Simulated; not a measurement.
# CsReAs4: from a guess to a relaxed structure, part 2 of 4

Aim: relax a trial structure of CsReAs4 and see where it ends.

DFT PBE, scalar-relativistic, plane waves, PAW. The steps go on from the part before.

## Step 3: Coarse relaxation

Contents of input.yaml:

```yaml
crystal:
  lattice:
    - [6.36311616, 0.0, 0.0]
    - [-3.18155808, 5.51062025, 0.0]
    - [0.0, 0.0, 4.79683698]
  atoms:
    - { symbol: Cs, position: [0.0, 0.0, 0.0] }
    - { symbol: Re, position: [0.33333333, 0.66666667, 0.0] }
    - { symbol: As, position: [0.66666667, 0.33333333, 0.0] }
    - { symbol: As, position: [0.010165, 0.5050825, 0.5] }
    - { symbol: As, position: [0.4949175, 0.5050825, 0.5] }
    - { symbol: As, position: [0.4949175, 0.989835, 0.5] }
basis:
  ecutwfc: 420
kpoints:
  mp_grid: { grid: [3, 3, 4] }
hamiltonian:
  xc: pbe
scf:
  occupations: { method: gaussian, width: 0.1 }
  lower_state_search: "off"
output:
  forces: true
  stress: true
  eigenvalues: true
relax:
  adjacent_minimum: "off"
  f_tol: 0.04
  max_steps: 70
  cell: { stress_tol: 0.4 }
```

On the command line:

```bash
dft run input.yaml --threads 1 --pin off --max-ram 2560MiB --backend cpu --events-out ev --progress --plain --runs-dir out
```

Output:

```text
Warning: RAYON_NUM_THREADS=1 ignored (pool sized by the plan → 1); use --threads N
Engine: dft, aarch64-unknown-linux-gnu
Pseudopotentials: kind: paw
Pseudopotential: Cs, paw, valence charge 9, recommended cutoff 420 eV (normal), Cs.paw
Pseudopotential: Re, paw, valence charge 15, recommended cutoff 420 eV (normal), Re.paw
Pseudopotential: As, paw, valence charge 15, recommended cutoff 420 eV (normal), As.paw
Functional definition: PBE
  parameter kappa = 0.804
  parameter beta = 0.06672455060314922
  exchange = pbe_x(kappa = kappa, mu = beta*pi^2/3)
  correlation = pbe_c(beta = beta)
Crystal: 6 atoms, lattice volume = 168.200 Å³
Basis set: ecut = 420 eV, 3281 PW (Γ), exchange–correlation on 90×90×72 points (8 copies of the dense FFT grid, shifted against one another)
Bands: 51, of which v1, the nominal top of the filled ones, is band 42 counted from 1 (41 counted from 0)
Symmetry: 12 space group operations
Space group: P-6m2 (ITA 187), of the structure as read, at distance tolerance 5.5e-5 Å
k-points: 9 of 36 (time reversal used)
Non-local potential: Cs, projectors of the file, l = 0: 3, l = 1: 2, l = 2: 2, l = 3: 2
Non-local potential: Re, projectors of the file, l = 0: 3, l = 1: 2, l = 2: 2, l = 3: 1
Non-local potential: As, projectors of the file, l = 0: 2, l = 1: 2, l = 2: 3, l = 3: 1
PAW form: soft (Blöchl's): semilocal exchange-correlation on the pseudo side does not see the compensation charge
PAW one-centre angular grid: Cs, 194 points (default); XC on 64 Gauss nodes
PAW one-centre angular grid: Re, 590 points (default); XC on 64 Gauss nodes
PAW one-centre angular grid: As, 590 points (default); XC on 64 Gauss nodes
Initial density: superposition of atomic densities (neutral atoms: chi_scale 0, normalization atom), corrected by the library's trained network
Initial wavefunctions: pseudopotential atomic-orbital guess
Functional: x = pbe(κ = 0.804, μ = 0.2195149727645171), c = pbe(β = 0.06672455060314922)
SCF iter   1: F=—  HF=-35958.417500 eV  |F-HF|=—  |Δ(HF+E_count)|=         —  Δρ=1.17e-2  dr2=5.54e-1  ethr=1.77e-3  ⟨swp⟩=6.4  Hψ=1594  notcnv=0
preconditioner: auto → LDOS  [metal: Δε(μ)=0.044 eV  Ē_g=7.177 eV  σ=0.100 eV  W_gap=0.24  n_scr=44 (ndim 8)  ℏωp=16.7 eV  f_vac=0.027  D(μ)=9.11/eV (n_scr^D=82)  β→1.0]
SCF iter   2: F=—  HF=-35958.386765 eV  |F-HF|=—  |Δ(HF+E_count)|=   3.07e-2  Δρ=4.57e-3  dr2=1.14e-1  ethr=6.60e-4  ⟨swp⟩=1.0  Hψ=531  notcnv=0  defer=1
SCF iter   3: F=—  HF=-35958.386617 eV  |F-HF|=—  |Δ(HF+E_count)|=   1.47e-4  Δρ=4.34e-3  dr2=2.17e-2  ethr=1.35e-4  ⟨swp⟩=2.0  Hψ=480  notcnv=0  defer=1
SCF iter   4: F=—  HF=-35958.380286 eV  |F-HF|=—  |Δ(HF+E_count)|=   6.33e-3  Δρ=7.30e-4  dr2=2.55e-3  ethr=2.59e-5  ⟨swp⟩=2.0  Hψ=812  notcnv=0  defer=1
SCF iter   5: F=—  HF=-35958.380087 eV  |F-HF|=—  |Δ(HF+E_count)|=   1.99e-4  Δρ=1.64e-4  dr2=1.22e-4  ethr=3.04e-6  ⟨swp⟩=1.9  Hψ=471  notcnv=0  defer=1
SCF iter   6: F=—  HF=-35958.380067 eV  |F-HF|=—  |Δ(HF+E_count)|=   1.99e-5  Δρ=7.77e-5  dr2=1.46e-5  ethr=1.45e-7  ⟨swp⟩=2.1  Hψ=599  notcnv=0  defer=1
SCF iter   7: F=—  HF=-35958.380043 eV  |F-HF|=—  |Δ(HF+E_count)|=   2.47e-5  Δρ=2.01e-5  dr2=1.56e-6  ethr=1.74e-8  ⟨swp⟩=2.7  Hψ=748  notcnv=0  defer=1
SCF iter   8: F=—  HF=-35958.380043 eV  |F-HF|=—  |Δ(HF+E_count)|=   1.56e-7  Δρ=7.66e-6  dr2=2.40e-7  ethr=1.86e-9  ⟨swp⟩=2.0  Hψ=733  notcnv=0  defer=1
SCF iter   9: F=-35958.380043 eV  HF=-35958.380043 eV  |F-HF|=3.50e-8  |Δ(HF+E_count)|=   4.40e-8  Δρ=3.43e-6  dr2=5.17e-8  ethr=1.19e-10  ⟨swp⟩=9.0  Hψ=1813  notcnv=0
SCF 1 converged in 9 iterations: F = -35958.380043 eV  dr2 = 5.17e-8
relax step   1: F+E_penalty+E_count = -35958.38004262 eV  Δ(F+E_penalty+E_count) = +0.000e0 eV  max|allowed force component| = 1.202e0 eV/Å  Δτ_max = 0.0000 Å  P = -9.380 GPa  Ω = 168.200 Å³  (9 SCF iters, dr2 threshold 1.00e-7 eV, accepted)
Crystal: 6 atoms, lattice volume = 153.979 Å³
Basis set: ecut = 420 eV, 3039 PW (Γ), exchange–correlation on 90×90×72 points (8 copies of the dense FFT grid, shifted against one another)
Initial density: handed on by an earlier stage of this run
Initial wavefunctions: those handed on with the density
iter 1 solved again at ethr=5.10e-4 eV; its pass at ethr=3.10e-3 eV (dr2=4.29e-1 eV) is discarded
SCF iter   1: F=—  HF=-35959.603206 eV  |F-HF|=—  |Δ(HF+E_count)|=         —  Δρ=9.25e-3  dr2=4.29e-1  ethr=5.10e-4  ⟨swp⟩=1.0  Hψ=1987  notcnv=0
preconditioner: auto → LDOS  [metal: Δε(μ)=0.075 eV  Ē_g=7.630 eV  σ=0.100 eV  W_gap=0.38  n_scr=44 (ndim 8)  ℏωp=17.4 eV  f_vac=0.020  D(μ)=6.35/eV (n_scr^D=56)  β→1.0]
SCF iter   2: F=—  HF=-35959.572770 eV  |F-HF|=—  |Δ(HF+E_count)|=   3.04e-2  Δρ=2.07e-3  dr2=7.64e-3  ethr=5.10e-4  ⟨swp⟩=2.0  Hψ=484  notcnv=0
SCF iter   3: F=—  HF=-35959.572084 eV  |F-HF|=—  |Δ(HF+E_count)|=   6.86e-4  Δρ=1.15e-3  dr2=3.97e-3  ethr=9.10e-6  ⟨swp⟩=2.0  Hψ=832  notcnv=0
SCF iter   4: F=—  HF=-35959.571610 eV  |F-HF|=—  |Δ(HF+E_count)|=   4.74e-4  Δρ=2.65e-4  dr2=1.62e-4  ethr=4.72e-6  ⟨swp⟩=1.8  Hψ=471  notcnv=0
SCF iter   5: F=—  HF=-35959.571577 eV  |F-HF|=—  |Δ(HF+E_count)|=   3.37e-5  Δρ=9.78e-5  dr2=4.32e-5  ethr=1.93e-7  ⟨swp⟩=2.2  Hψ=781  notcnv=0
SCF iter   6: F=—  HF=-35959.571575 eV  |F-HF|=—  |Δ(HF+E_count)|=   1.46e-6  Δρ=2.36e-5  dr2=1.33e-6  ethr=5.14e-8  ⟨swp⟩=1.3  Hψ=494  notcnv=0
SCF iter   7: F=-35959.571575 eV  HF=-35959.571575 eV  |F-HF|=1.17e-7  |Δ(HF+E_count)|=   1.62e-7  Δρ=8.29e-6  dr2=1.97e-7  ethr=7.14e-10  ⟨swp⟩=6.1  Hψ=1884  notcnv=0
SCF 2 converged in 7 iterations: F = -35959.571575 eV  dr2 = 1.97e-7
relax step   2: F+E_penalty+E_count = -35959.57157477 eV  Δ(F+E_penalty+E_count) = -1.192e0 eV  max|allowed force component| = 1.031e0 eV/Å  Δτ_max = 0.0858 Å  P = -6.078 GPa  Ω = 153.979 Å³  energy of the carried Pulay correction = +1.962e-3 eV  (7 SCF iters, dr2 threshold 6.00e-7 eV, accepted)
Crystal: 6 atoms, lattice volume = 145.355 Å³
Basis set: ecut = 420 eV, 2847 PW (Γ), exchange–correlation on 90×90×72 points (8 copies of the dense FFT grid, shifted against one another)
iter 1 solved again at ethr=4.38e-4 eV; its pass at ethr=3.10e-3 eV (dr2=3.68e-1 eV) is discarded
SCF iter   1: F=—  HF=-35960.300762 eV  |F-HF|=—  |Δ(HF+E_count)|=         —  Δρ=9.40e-3  dr2=3.74e-1  ethr=4.38e-4  ⟨swp⟩=1.0  Hψ=2237  notcnv=0
preconditioner: auto → LDOS  [metal: Δε(μ)=0.101 eV  Ē_g=8.104 eV  σ=0.100 eV  W_gap=0.44  n_scr=44 (ndim 8)  ℏωp=18.0 eV  f_vac=0.016  D(μ)=4.94/eV (n_scr^D=32)  β→1.0]
SCF iter   2: F=—  HF=-35960.275908 eV  |F-HF|=—  |Δ(HF+E_count)|=   2.49e-2  Δρ=3.00e-3  dr2=1.40e-2  ethr=4.38e-4  ⟨swp⟩=2.0  Hψ=525  notcnv=0
SCF iter   3: F=—  HF=-35960.274453 eV  |F-HF|=—  |Δ(HF+E_count)|=   1.45e-3  Δρ=9.89e-4  dr2=3.15e-3  ethr=1.67e-5  ⟨swp⟩=2.0  Hψ=772  notcnv=0
SCF iter   4: F=—  HF=-35960.274080 eV  |F-HF|=—  |Δ(HF+E_count)|=   3.73e-4  Δρ=1.48e-4  dr2=5.84e-5  ethr=3.75e-6  ⟨swp⟩=2.1  Hψ=774  notcnv=0
SCF iter   5: F=—  HF=-35960.274051 eV  |F-HF|=—  |Δ(HF+E_count)|=   2.95e-5  Δρ=8.38e-5  dr2=1.29e-5  ethr=6.96e-8  ⟨swp⟩=2.0  Hψ=798  notcnv=0
SCF iter   6: F=—  HF=-35960.274051 eV  |F-HF|=—  |Δ(HF+E_count)|=   2.56e-7  Δρ=2.89e-5  dr2=2.88e-6  ethr=1.54e-8  ⟨swp⟩=2.0  Hψ=808  notcnv=0
SCF iter   7: F=-35960.274051 eV  HF=-35960.274051 eV  |F-HF|=1.55e-8  |Δ(HF+E_count)|=   3.52e-7  Δρ=4.51e-6  dr2=4.82e-8  ethr=7.14e-10  ⟨swp⟩=4.4  Hψ=2072  notcnv=0
SCF 3 converged in 7 iterations: F = -35960.274051 eV  dr2 = 4.82e-8
relax step   3: F+E_penalty+E_count = -35960.27405063 eV  Δ(F+E_penalty+E_count) = -7.025e-1 eV  max|allowed force component| = 3.879e-2 eV/Å  Δτ_max = 0.1014 Å  P = -0.953 GPa  Ω = 145.355 Å³  energy of the carried Pulay correction = +3.239e-3 eV  (7 SCF iters, dr2 threshold 6.00e-7 eV, accepted)
[... from here on, the SCF cycles and remarks between the steps are left out ...]
relax step   4: F+E_penalty+E_count = -35960.73748802 eV  Δ(F+E_penalty+E_count) = -4.634e-1 eV  max|allowed force component| = 6.382e-1 eV/Å  Δτ_max = 0.0214 Å  P = +1.341 GPa  Ω = 142.706 Å³  energy of the carried Pulay correction = +3.646e-3 eV  (7 SCF iters, dr2 threshold 6.00e-7 eV, accepted)
relax step   5: F+E_penalty+E_count = -35961.39210962 eV  Δ(F+E_penalty+E_count) = -6.546e-1 eV  max|allowed force component| = 4.803e-1 eV/Å  Δτ_max = 0.0463 Å  P = +1.634 GPa  Ω = 141.706 Å³  energy of the carried Pulay correction = +3.801e-3 eV  (7 SCF iters, dr2 threshold 6.00e-7 eV, accepted)
relax step   6: F+E_penalty+E_count = -35961.78306559 eV  Δ(F+E_penalty+E_count) = -3.910e-1 eV  max|allowed force component| = 6.451e-1 eV/Å  Δτ_max = 0.0333 Å  P = +3.516 GPa  Ω = 140.400 Å³  energy of the carried Pulay correction = +4.006e-3 eV  (9 SCF iters, dr2 threshold 6.00e-7 eV, accepted)
relax step   7: F+E_penalty+E_count = -35961.94870485 eV  Δ(F+E_penalty+E_count) = -1.656e-1 eV  max|allowed force component| = 1.303e0 eV/Å  Δτ_max = 0.1851 Å  P = -3.712 GPa  Ω = 149.178 Å³  energy of the carried Pulay correction = +2.665e-3 eV  (8 SCF iters, dr2 threshold 6.00e-7 eV, accepted)
relax step   8: F+E_penalty+E_count = -35962.28231651 eV  Δ(F+E_penalty+E_count) = -3.336e-1 eV  max|allowed force component| = 1.744e-1 eV/Å  Δτ_max = 0.0788 Å  P = -0.864 GPa  Ω = 145.703 Å³  energy of the carried Pulay correction = +3.187e-3 eV  (7 SCF iters, dr2 threshold 6.00e-7 eV, accepted)
relax step   9: F+E_penalty+E_count = -35962.26754211 eV  Δ(F+E_penalty+E_count) = +1.477e-2 eV  max|allowed force component| = 3.472e-1 eV/Å  Δτ_max = 0.0074 Å  P = +0.789 GPa  Ω = 143.997 Å³  energy of the carried Pulay correction = +3.447e-3 eV  (7 SCF iters, dr2 threshold 6.00e-7 eV, rejected (line search))
relax step  10: F+E_penalty+E_count = -35962.31491596 eV  Δ(F+E_penalty+E_count) = -3.260e-2 eV  max|allowed force component| = 7.268e-2 eV/Å  Δτ_max = 0.0186 Å  P = +0.311 GPa  Ω = 144.900 Å³  energy of the carried Pulay correction = +3.309e-3 eV  (9 SCF iters, accepted)
relax step  11: F+E_penalty+E_count = -35962.31671628 eV  Δ(F+E_penalty+E_count) = -1.800e-3 eV  max|allowed force component| = 2.886e-2 eV/Å  Δτ_max = 0.0047 Å  P = +0.088 GPa  Ω = 145.268 Å³  energy of the carried Pulay correction = +3.253e-3 eV  (6 SCF iters, dr2 threshold 6.00e-7 eV, accepted)
Basis set: ecut = 420 eV, 2861 PW (Γ), exchange–correlation on 96×96×48 points (8 copies of the dense FFT grid, shifted against one another)
Initial wavefunctions: pseudopotential atomic-orbital guess (no wavefunctions were taken with the density)
iter 1 solved again at ethr=1.35e-7 eV; its pass at ethr=3.10e-3 eV (dr2=1.13e-4 eV) is discarded
SCF iter   1: F=—  HF=-35962.326174 eV  |F-HF|=—  |Δ(HF+E_count)|=         —  Δρ=3.08e-4  dr2=1.60e-5  ethr=1.35e-7  ⟨swp⟩=3.0  Hψ=2650  notcnv=0
preconditioner: auto → Kerker (q_TF=auto, 2.490 Å⁻¹)  [metal: Δε(μ)=0.096 eV  Ē_g=8.529 eV  σ=0.100 eV  W_gap=0.45  n_scr=32 (ndim 8)  ℏωp=18.0 eV  f_vac=0.000  D(μ)=0.94/eV (n_scr^D=6)]
SCF iter   2: F=—  HF=-35962.326273 eV  |F-HF|=—  |Δ(HF+E_count)|=   9.90e-5  Δρ=1.65e-4  dr2=5.16e-6  ethr=1.91e-8  ⟨swp⟩=2.0  Hψ=800  notcnv=0
SCF iter   3: F=—  HF=-35962.326319 eV  |F-HF|=—  |Δ(HF+E_count)|=   4.61e-5  Δρ=5.05e-5  dr2=5.12e-7  ethr=6.15e-9  ⟨swp⟩=2.0  Hψ=821  notcnv=0
SCF iter   4: F=—  HF=-35962.326323 eV  |F-HF|=—  |Δ(HF+E_count)|=   3.48e-6  Δρ=4.33e-6  dr2=1.95e-8  ethr=6.10e-10  ⟨swp⟩=2.0  Hψ=838  notcnv=0
iter 5 did not close the SCF: its close was put off for the readings that it lacked (scf_convergence_deferred on its scf_iter line)
SCF iter   5: F=-35962.326323 eV  HF=-35962.326323 eV  |F-HF|=8.95e-10  |Δ(HF+E_count)|=   1.14e-8  Δρ=7.72e-7  dr2=1.50e-9  ethr=2.32e-11  ⟨swp⟩=2.0  Hψ=819  notcnv=0
SCF iter   6: F=-35962.326323 eV  HF=-35962.326323 eV  |F-HF|=8.00e-11  |Δ(HF+E_count)|=  1.16e-10  Δρ=1.81e-7  dr2=1.75e-10  ethr=1.78e-12  ⟨swp⟩=2.0  Hψ=1410  notcnv=0
SCF 12 converged in 6 iterations: F = -35962.326323 eV  dr2 = 1.75e-10
relax step  12: F+E_penalty+E_count = -35962.32632297 eV  Δ(F+E_penalty+E_count) = -9.607e-3 eV  max|allowed force component| = 3.190e-2 eV/Å  Δτ_max = 0.0000 Å  P = +0.224 GPa  Ω = 145.268 Å³  stress off target by 3.04e-1 GPa  SCF on the basis re-selected at this cell (its energy is not comparable with the rows above)  (6 SCF iters)
basis re-selected at this cell: Δ(F+E_penalty+E_count) = -9.607e-3 eV, ΔP = +0.136 GPa vs the last step (what re-selecting the basis moved, of the pressure what is left beyond the Pulay correction that the steps carried, after the strain that the cell walked since its last selection, with what the two solves' SCF thresholds leave and, on support functions, any second-order correction that the steps lacked; it is no measure of the basis error at this ecutwfc). The dense FFT grid was sized anew with the basis: this SCF ran on 48×48×24 points, the steps before it on 45×45×36, so part of this shift can come from that change (see relax.cell in the input reference). This SCF's stress stands 3.04e-1 GPa from its target on what of the cell is left free (relax.cell.stress_tol is 4.00e-1 GPa) and its largest allowed force component is 3.19e-2 eV/Å (relax.f_tol is 4.00e-2 eV/Å): within both
SCF converged after 6 iterations
Free energy (F): -35962.326323 eV
Harris-Foulkes:  -35962.326323 eV  (|F-HF|=8.00e-11)
Internal energy: -35962.321641 eV  (E = F + TS)
E sigma→0 (E₀):  -35962.323982 eV
Entropy (-TS):   -0.004682 eV (-0.780 meV/atom)
Fermi energy:    10.822682 eV
--- Per-component energies (eV) ---
  E_band       = -1177.705011
  E_kinetic    = 1092.685123
  E_local      = -10241.434164  (includes V_loc(G=0)·N_el)
  E_nonlocal   = -2600.099698
  E_hartree    = 5276.012921
  E_xc         = -893.901809
  E_vxc        = -746.114142  (∫ρ·V_xc dr)
  E_paw        = -21066.067628  (= ΣΔE_a)
  E_vpaw       = 765.231330  (= ΣTr[D̂ρ^β])
  E_aug_tail   = -0.000050  (compensation charges beyond the density's cutoff)
  E_ewald      = -7529.516337
  E_smearing   = -0.004682  (= −TS)
  E_closure    = -0.000000  (closes the sum)
  Σ components = -35962.326323   (vs F -35962.326323, Δ=0.00e0)
--- Forces (eV/Å), atoms counted from 1 ---
  atom   1  Cs     0.00000000    -0.00000000     0.00000000
  atom   2  Re     0.00000000    -0.00000000     0.00000000
  atom   3  As     0.00000000    -0.00000000    -0.00000000
  atom   4  As     0.02762500     0.01594930     0.00000000
  atom   5  As    -0.02762500     0.01594930    -0.00000000
  atom   6  As     0.00000000    -0.03189860     0.00000000
  max |Σ_I F_I| component: 7.63e-17 eV/Å
--- Stress (GPa, compression-positive) ---
        0.303734       0.000000       0.000000
        0.000000       0.303734      -0.000000
        0.000000      -0.000000       0.063799
  P = ⅓ Tr σ = 0.2238 GPa (2.238 kbar)
--- Band table (eV; the first three rows and the last of 9) ---
  k-point 0: bands = ["-69.2636", "-31.1821", "-31.1736", "-31.1736", "-25.3703", "-25.3482", "-25.3482", "-25.2987", "-25.2987", "-24.8165", "-24.8165", "-24.8155", "-24.8143", "-24.8130", "-24.8130", "-24.8124", "-24.8082", "-24.8082", "-24.8056", "-24.8056", "-24.8048", "-24.8036", "-24.8036", "-24.7986", "-11.7226", "-2.9986", "-0.2460", "-0.2460", "0.3979", "1.3285", "1.3285", "3.1137", "6.8412", "6.8412", "7.0056", "8.2585", "8.2585", "8.6404", "8.6404", "9.8150", "10.0706", "10.8124", "12.2185", "12.2185", "13.3298", "13.4806", "13.4806", "13.9752", "14.3699", "14.3699", "14.5361"]
  k-point 1: bands = ["-69.2623", "-31.2287", "-31.1694", "-31.1694", "-25.3646", "-25.3492", "-25.3492", "-25.2990", "-25.2990", "-24.8195", "-24.8164", "-24.8164", "-24.8107", "-24.8101", "-24.8092", "-24.8092", "-24.8074", "-24.8074", "-24.8066", "-24.8066", "-24.8062", "-24.8027", "-24.8027", "-24.7985", "-11.4765", "-2.2298", "0.1693", "0.1693", "0.8537", "1.4104", "1.6339", "1.6339", "5.5613", "6.1402", "6.1402", "7.7813", "8.5918", "8.5918", "8.7506", "8.7506", "10.4773", "10.4773", "11.0293", "11.3111", "12.2706", "12.2706", "12.6550", "15.0205", "15.2980", "15.2980", "15.8826"]
  k-point 2: bands = ["-69.2610", "-31.2749", "-31.1652", "-31.1652", "-25.3589", "-25.3503", "-25.3503", "-25.2992", "-25.2992", "-24.8242", "-24.8142", "-24.8142", "-24.8094", "-24.8091", "-24.8091", "-24.8082", "-24.8082", "-24.8076", "-24.8061", "-24.8061", "-24.8048", "-24.8000", "-24.8000", "-24.7984", "-11.2027", "-0.5861", "0.0206", "0.2498", "0.6886", "0.6886", "1.9884", "1.9884", "5.0079", "5.8003", "5.8003", "6.1294", "6.9815", "6.9815", "9.8966", "9.8966", "10.0257", "10.0257", "11.6862", "11.7303", "11.7303", "11.9690", "12.7538", "14.5756", "14.5756", "15.6036", "15.6036"]
  k-point 8: bands = ["-69.2610", "-31.2749", "-31.1652", "-31.1652", "-25.3589", "-25.3503", "-25.3503", "-25.2992", "-25.2992", "-24.8218", "-24.8166", "-24.8145", "-24.8112", "-24.8093", "-24.8081", "-24.8078", "-24.8076", "-24.8071", "-24.8053", "-24.8049", "-24.8041", "-24.8009", "-24.8006", "-24.7997", "-11.2022", "-0.1409", "-0.0442", "0.0164", "0.2806", "0.7518", "1.9194", "2.0508", "5.0439", "5.0948", "5.8245", "7.5717", "7.6974", "8.0504", "9.3881", "9.6116", "9.6909", "9.7274", "10.5246", "10.9087", "11.4373", "11.7347", "12.5512", "13.9069", "14.3927", "15.1718", "15.2030"]
--- Relaxed structure (11 steps of the walk, 10 accepted, 1 SCFs on fresh bases) ---
  F+E_penalty+E_count = -35962.32632297 eV   max|allowed force component| = 3.190e-2 eV/Å   (the final SCF, on the basis selected at the relaxed cell)
  cell:  # Å, volume = 145.2683 Å³
    - [7.0737317066116185, 4.189376402190265e-33, 0.0]
    - [-3.5368658533058093, 6.1260313574811125, 0.0]
    - [0.0, 0.0, 3.35230136447337]
  atoms:
    - { symbol: Cs, position: [-4.766509002815746e-19, -1.1804865413758395e-18, 0.0] }
    - { symbol: Re, position: [0.33333333333333337, 0.6666666666666667, 0.0] }
    - { symbol: As, position: [0.6666666666666666, 0.33333333333333337, 0.0] }
    - { symbol: As, position: [0.016796026136800507, 0.5083980130684003, 0.5] }
    - { symbol: As, position: [0.49160198693159973, 0.5083980130684003, 0.5] }
    - { symbol: As, position: [0.4916019869315997, 0.9832039738631994, 0.5] }
```

Wall time 87 s (1 thread of Arm Neoverse V2, shared host); peak memory 0.44 GiB.

The steps of the relaxation:

```
step  energy from step 1 (eV/cell)  largest force component (eV/Å)  pressure (GPa)  volume (Å³)
   1                        0.0000                          1.2024           -9.38       168.20
   2                       -1.1915                          1.0311           -6.08       153.98
   3                       -1.8940                          0.0388           -0.95       145.36
   4                       -2.3574                          0.6382            1.34       142.71
   5                       -3.0121                          0.4803            1.63       141.71
   6                       -3.4030                          0.6451            3.52       140.40
   7                       -3.5687                          1.3026           -3.71       149.18
   8                       -3.9023                          0.1744           -0.86       145.70
   9                       -3.8875                          0.3472            0.79       144.00
  10                       -3.9349                          0.0727            0.31       144.90
  11                       -3.9367                          0.0289            0.09       145.27
  12                       -3.9463                          0.0319            0.22       145.27
```

Step 1 is the start. Step 12 repeats the geometry before it on a plane-wave basis chosen anew for that cell, so its energy need not be comparable with the rows above. Step 9 was tried and not accepted.

|  | before | after | change |
| --- | --- | --- | --- |
| a (Å) | 6.363 | 7.074 | +11.2 % |
| b (Å) | 6.363 | 7.074 | +11.2 % |
| c (Å) | 4.797 | 3.352 | -30.1 % |
| volume (Å³/atom) | 28.03 | 24.21 | -13.6 % |
| shortest distance (Å) | 2.987 | 2.563 | -14.2 % |
| space group (0.01 Å) | P-6m2 | P-6m2 | same |

The run keeps the 12 symmetry operations of the start, so it could not have lowered the symmetry.

[end of part 2 of 4]
